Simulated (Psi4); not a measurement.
# HI (hydrogen iodide): wB97M-V/def2-TZVPPD (core potential)

Aim: the vertical singlet–triplet gap of HI (hydrogen iodide) at wB97M-V/def2-TZVPPD (core potential), from 2 runs. 

The results are computed with Psi4 1.11.

3 further runs of the same task are left out: 2 that didn't finish, 1 set aside as unsound or not needed.

**Experimental background.**

NIST CCCBDB quotes, for the gas: dipole moment 0.45 D.

The results are compared with them further down.

**1. The molecule**

HI: 2 atoms, total charge 0, spin state singlet. As SMILES, `I`. Geometry: relaxed at PBE0-D4/def2-TZVP.

Bond lengths: I1–H2 1.610 Å.

**2. A single-point energy at wB97M-V/def2-TZVPPD (core potential)**

File hi.json:

```json
{
  "schema_name": "qcschema_input",
  "schema_version": 1,
  "molecule": {
    "schema_name": "qcschema_molecule",
    "schema_version": 2,
    "symbols": ["I", "H"],
    "geometry": [-1.2923837, 0.46449468, -0.65422318, 1.2923837, -0.46449468, 0.65422318],
    "molecular_charge": 0,
    "molecular_multiplicity": 1,
    "fix_symmetry": "c1"
  },
  "driver": "energy",
  "model": {
    "method": "wb97m-v",
    "basis": "def2-TZVPPD"
  },
  "keywords": {
    "puream": true,
    "e_convergence": 1e-09,
    "d_convergence": 1e-08,
    "scf_type": "pk",
    "dft_radial_points": 99,
    "dft_spherical_points": 590
  }
}
```

The run is started by

```console
$ psi4 --qcschema hi.json -n 1 --memory 1600MB
```

stdout (excerpt; [...] marks lines left out):

```text
[...]
                   'protocols': {'error_correction': {'default_policy': True, 'policies': None},
                                 'native_files': 'none',
[...]
    !!!  WARNING: ECP capability is in beta. Please check occupations closely.  !!!
[...]
  Running in c1 symmetry.
[...]
  Nuclear repulsion =    8.217251165212911
[...]
  Multiplicity = 1
[...]
  Nalpha       = 13
  Nbeta        = 13
[...]
    Number of basis functions: 76
[...]
   @RKS iter   1:  -297.94269865064882   -2.30734e+00   1.16429e-02 ADIIS/DIIS
[...]
   @RKS iter  11:  -298.28363291753379   -1.03455e-11   8.34656e-09 DIIS
[...]
    Orbital Energies [Eh]
    ---------------------
    Doubly Occupied:
       1A     -7.022203     2A     -5.031759     3A     -5.020333
       4A     -5.020333     5A     -2.051865     6A     -2.047128
       7A     -2.047128     8A     -2.037524     9A     -2.037524
      10A     -0.832470    11A     -0.501925    12A     -0.372302
      13A     -0.372302
[...]
  @RKS Final Energy:  -298.28363291753379
   => Energetics <=
    Nuclear Repulsion Energy =              8.2172511652129110
    One-Electron Energy =                -534.7660584662078236
    Two-Electron Energy =                 244.0872227101641272
    DFT Exchange-Correlation Energy =     -15.9227547988946530
    Empirical Dispersion Energy =           0.0000000000000000
    VV10 Nonlocal Energy =                  0.1007064721915744
    Total Energy =                       -298.2836329175337937
[...]
 Multipole Moments:
 ------------------------------------------------------------------------------------
     Multipole            Electronic (a.u.)      Nuclear  (a.u.)        Total (a.u.)
 ------------------------------------------------------------------------------------
 L = 1.  Multiply by 2.5417464519 to convert [e a0] to [Debye]
 Dipole X            :          0.0000001            0.0000000            0.0000001
 Dipole Y            :         -0.0000001           -0.0000000           -0.0000001
 Dipole Z            :         -2.2420777            2.4191337            0.1770560
 Magnitude           :                                                    0.1770560
[...]
```

The result, in JSON:

```text
{
 "driver": "energy",
 "model": {
  "method": "wb97m-v",
  "basis": "def2-TZVPPD"
 },
 "success": true,
 "return_result": -298.2836329175338,
 "properties": {
  "calcinfo_nbasis": 76,
  "calcinfo_nmo": 76,
  "calcinfo_nalpha": 13,
  "calcinfo_nbeta": 13,
  "calcinfo_natom": 2,
  "nuclear_repulsion_energy": 8.217251165212911,
  "return_energy": -298.2836329175338,
  "scf_one_electron_energy": -534.7660584662078,
  "scf_two_electron_energy": 244.08722271016413,
  "scf_vv10_energy": 0.1007064721915744,
  "scf_xc_energy": -15.922754798894653,
  "scf_dipole_moment": [1.0462879888637764e-07, -8.573583954787915e-08, 0.17705601956995842],
  "scf_total_energy": -298.2836329175338,
  "scf_iterations": 11
 }
}
```

Wall time 11 s (1 thread of Intel Xeon 6975P-C (Granite Rapids), shared host); peak memory 0.87 GiB.

**3. The triplet at the same level**

File hi.json:

```json
{
 "schema_name": "qcschema_input",
 "schema_version": 1,
 "molecule": {
  "schema_name": "qcschema_molecule",
  "schema_version": 2,
  "symbols": ["I", "H"],
  "geometry": [-1.2923837, 0.46449468, -0.65422318, 1.2923837, -0.46449468, 0.65422318],
  "molecular_charge": 0,
  "molecular_multiplicity": 3,
  "fix_symmetry": "c1"
 },
 "driver": "energy",
 "model": {
  "method": "wb97m-v",
  "basis": "def2-TZVPPD"
 },
 "keywords": {
  "reference": "uks",
  "puream": true,
  "e_convergence": 1e-09,
  "d_convergence": 1e-08,
  "scf_type": "pk",
  "dft_radial_points": 99,
  "dft_spherical_points": 590,
  "maxiter": 200
 }
}
```

The run is started by

```console
$ psi4 --qcschema hi.json -n 1 --memory 1600MB
```

stdout (excerpt; [...] marks lines left out):

```text
[...]
                   'protocols': {'error_correction': {'default_policy': True, 'policies': None},
                                 'native_files': 'none',
[...]
  Running in c1 symmetry.
[...]
  Nuclear repulsion =    8.217251165212911
[...]
  Multiplicity = 3
[...]
  Nalpha       = 14
  Nbeta        = 12
[...]
    Number of basis functions: 76
[...]
   @UKS iter   1:  -297.84188093361013   -2.20652e+00   1.02752e-02 DIIS/ADIIS
[...]
   @UKS iter  16:  -298.09607476423139   -4.43379e-12   5.85772e-09 DIIS
[...]
   @S^2 Observed:                2.004381130E+00
[...]
    Orbital Energies [Eh]
    ---------------------
    Alpha Occupied:
       1A     -7.075266     2A     -5.088331     3A     -5.074851
       4A     -5.068592     5A     -2.108693     6A     -2.105190
       7A     -2.100184     8A     -2.089359     9A     -2.088672
      10A     -0.890408    11A     -0.538168    12A     -0.455990
      13A     -0.416428    14A     -0.183922
    Alpha Virtual:
      15A      0.034236    16A      0.036349    17A      0.038051
      18A      0.053780    19A      0.118454    20A      0.120503
      21A      0.120571    22A      0.127523    23A      0.185999
      24A      0.218948    25A      0.267795    26A      0.279496
[...]
  @UKS Final Energy:  -298.09607476423139
   => Energetics <=
    Nuclear Repulsion Energy =              8.2172511652129110
    One-Electron Energy =                -533.4370457151212577
    Two-Electron Energy =                 242.9458905866608518
    DFT Exchange-Correlation Energy =     -15.9231034574912833
    Empirical Dispersion Energy =           0.0000000000000000
    VV10 Nonlocal Energy =                  0.1009326565073011
    Total Energy =                       -298.0960747642313891
[...]
 Multipole Moments:
 ------------------------------------------------------------------------------------
     Multipole            Electronic (a.u.)      Nuclear  (a.u.)        Total (a.u.)
 ------------------------------------------------------------------------------------
 L = 1.  Multiply by 2.5417464519 to convert [e a0] to [Debye]
 Dipole X            :          0.0000000            0.0000000            0.0000000
 Dipole Y            :          0.0000000           -0.0000000            0.0000000
 Dipole Z            :         -2.7299428            2.4191337           -0.3108090
 Magnitude           :                                                    0.3108090
[...]
```

The result, in JSON:

```text
{
 "driver": "energy",
 "model": {
  "method": "wb97m-v",
  "basis": "def2-TZVPPD"
 },
 "success": true,
 "return_result": -298.0960747642314,
 "properties": {
  "calcinfo_nbasis": 76,
  "calcinfo_nmo": 76,
  "calcinfo_nalpha": 14,
  "calcinfo_nbeta": 12,
  "calcinfo_natom": 2,
  "nuclear_repulsion_energy": 8.217251165212911,
  "return_energy": -298.0960747642314,
  "scf_one_electron_energy": -533.4370457151213,
  "scf_two_electron_energy": 242.94589058666085,
  "scf_vv10_energy": 0.10093265650730107,
  "scf_xc_energy": -15.923103457491283,
  "scf_dipole_moment": [4.053155609870937e-08, 9.602290753089658e-09, -0.3108090458063266],
  "scf_total_energy": -298.0960747642314,
  "scf_iterations": 16
 }
}
```

It took 18 s on 1 thread of Intel Xeon 6975P-C (Granite Rapids), shared host; peak memory 0.86 GiB.

**4. Results**

At wB97M-V/def2-TZVPPD (core potential):

| quantity | value |
| --- | --- |
| singlet: total energy | -298.28363 Eh |
| singlet: dipole moment | 0.45 D |
| singlet: HOMO energy | -10.13 eV |
| singlet: LUMO energy | 0.69 eV |
| singlet: HOMO–LUMO gap | 10.82 eV |
| triplet: total energy | -298.09607 Eh |
| triplet: dipole moment | 0.79 D |
| triplet: HOMO energy (highest over α and β) | -5.00 eV |
| triplet: LUMO energy (lowest over α and β) | -4.04 eV |
| triplet: ⟨S²⟩ | 2.004 |
| vertical energy of the triplet above the singlet | 5.104 eV |

**Reading.** At this shape the triplet lies 5.10 eV (118 kcal/mol) above the singlet. At wB97M-V/def2-TZVPPD: Experiment gives 0.45 D for the dipole moment (NIST CCCBDB), so the computed value is within 0.01 D.
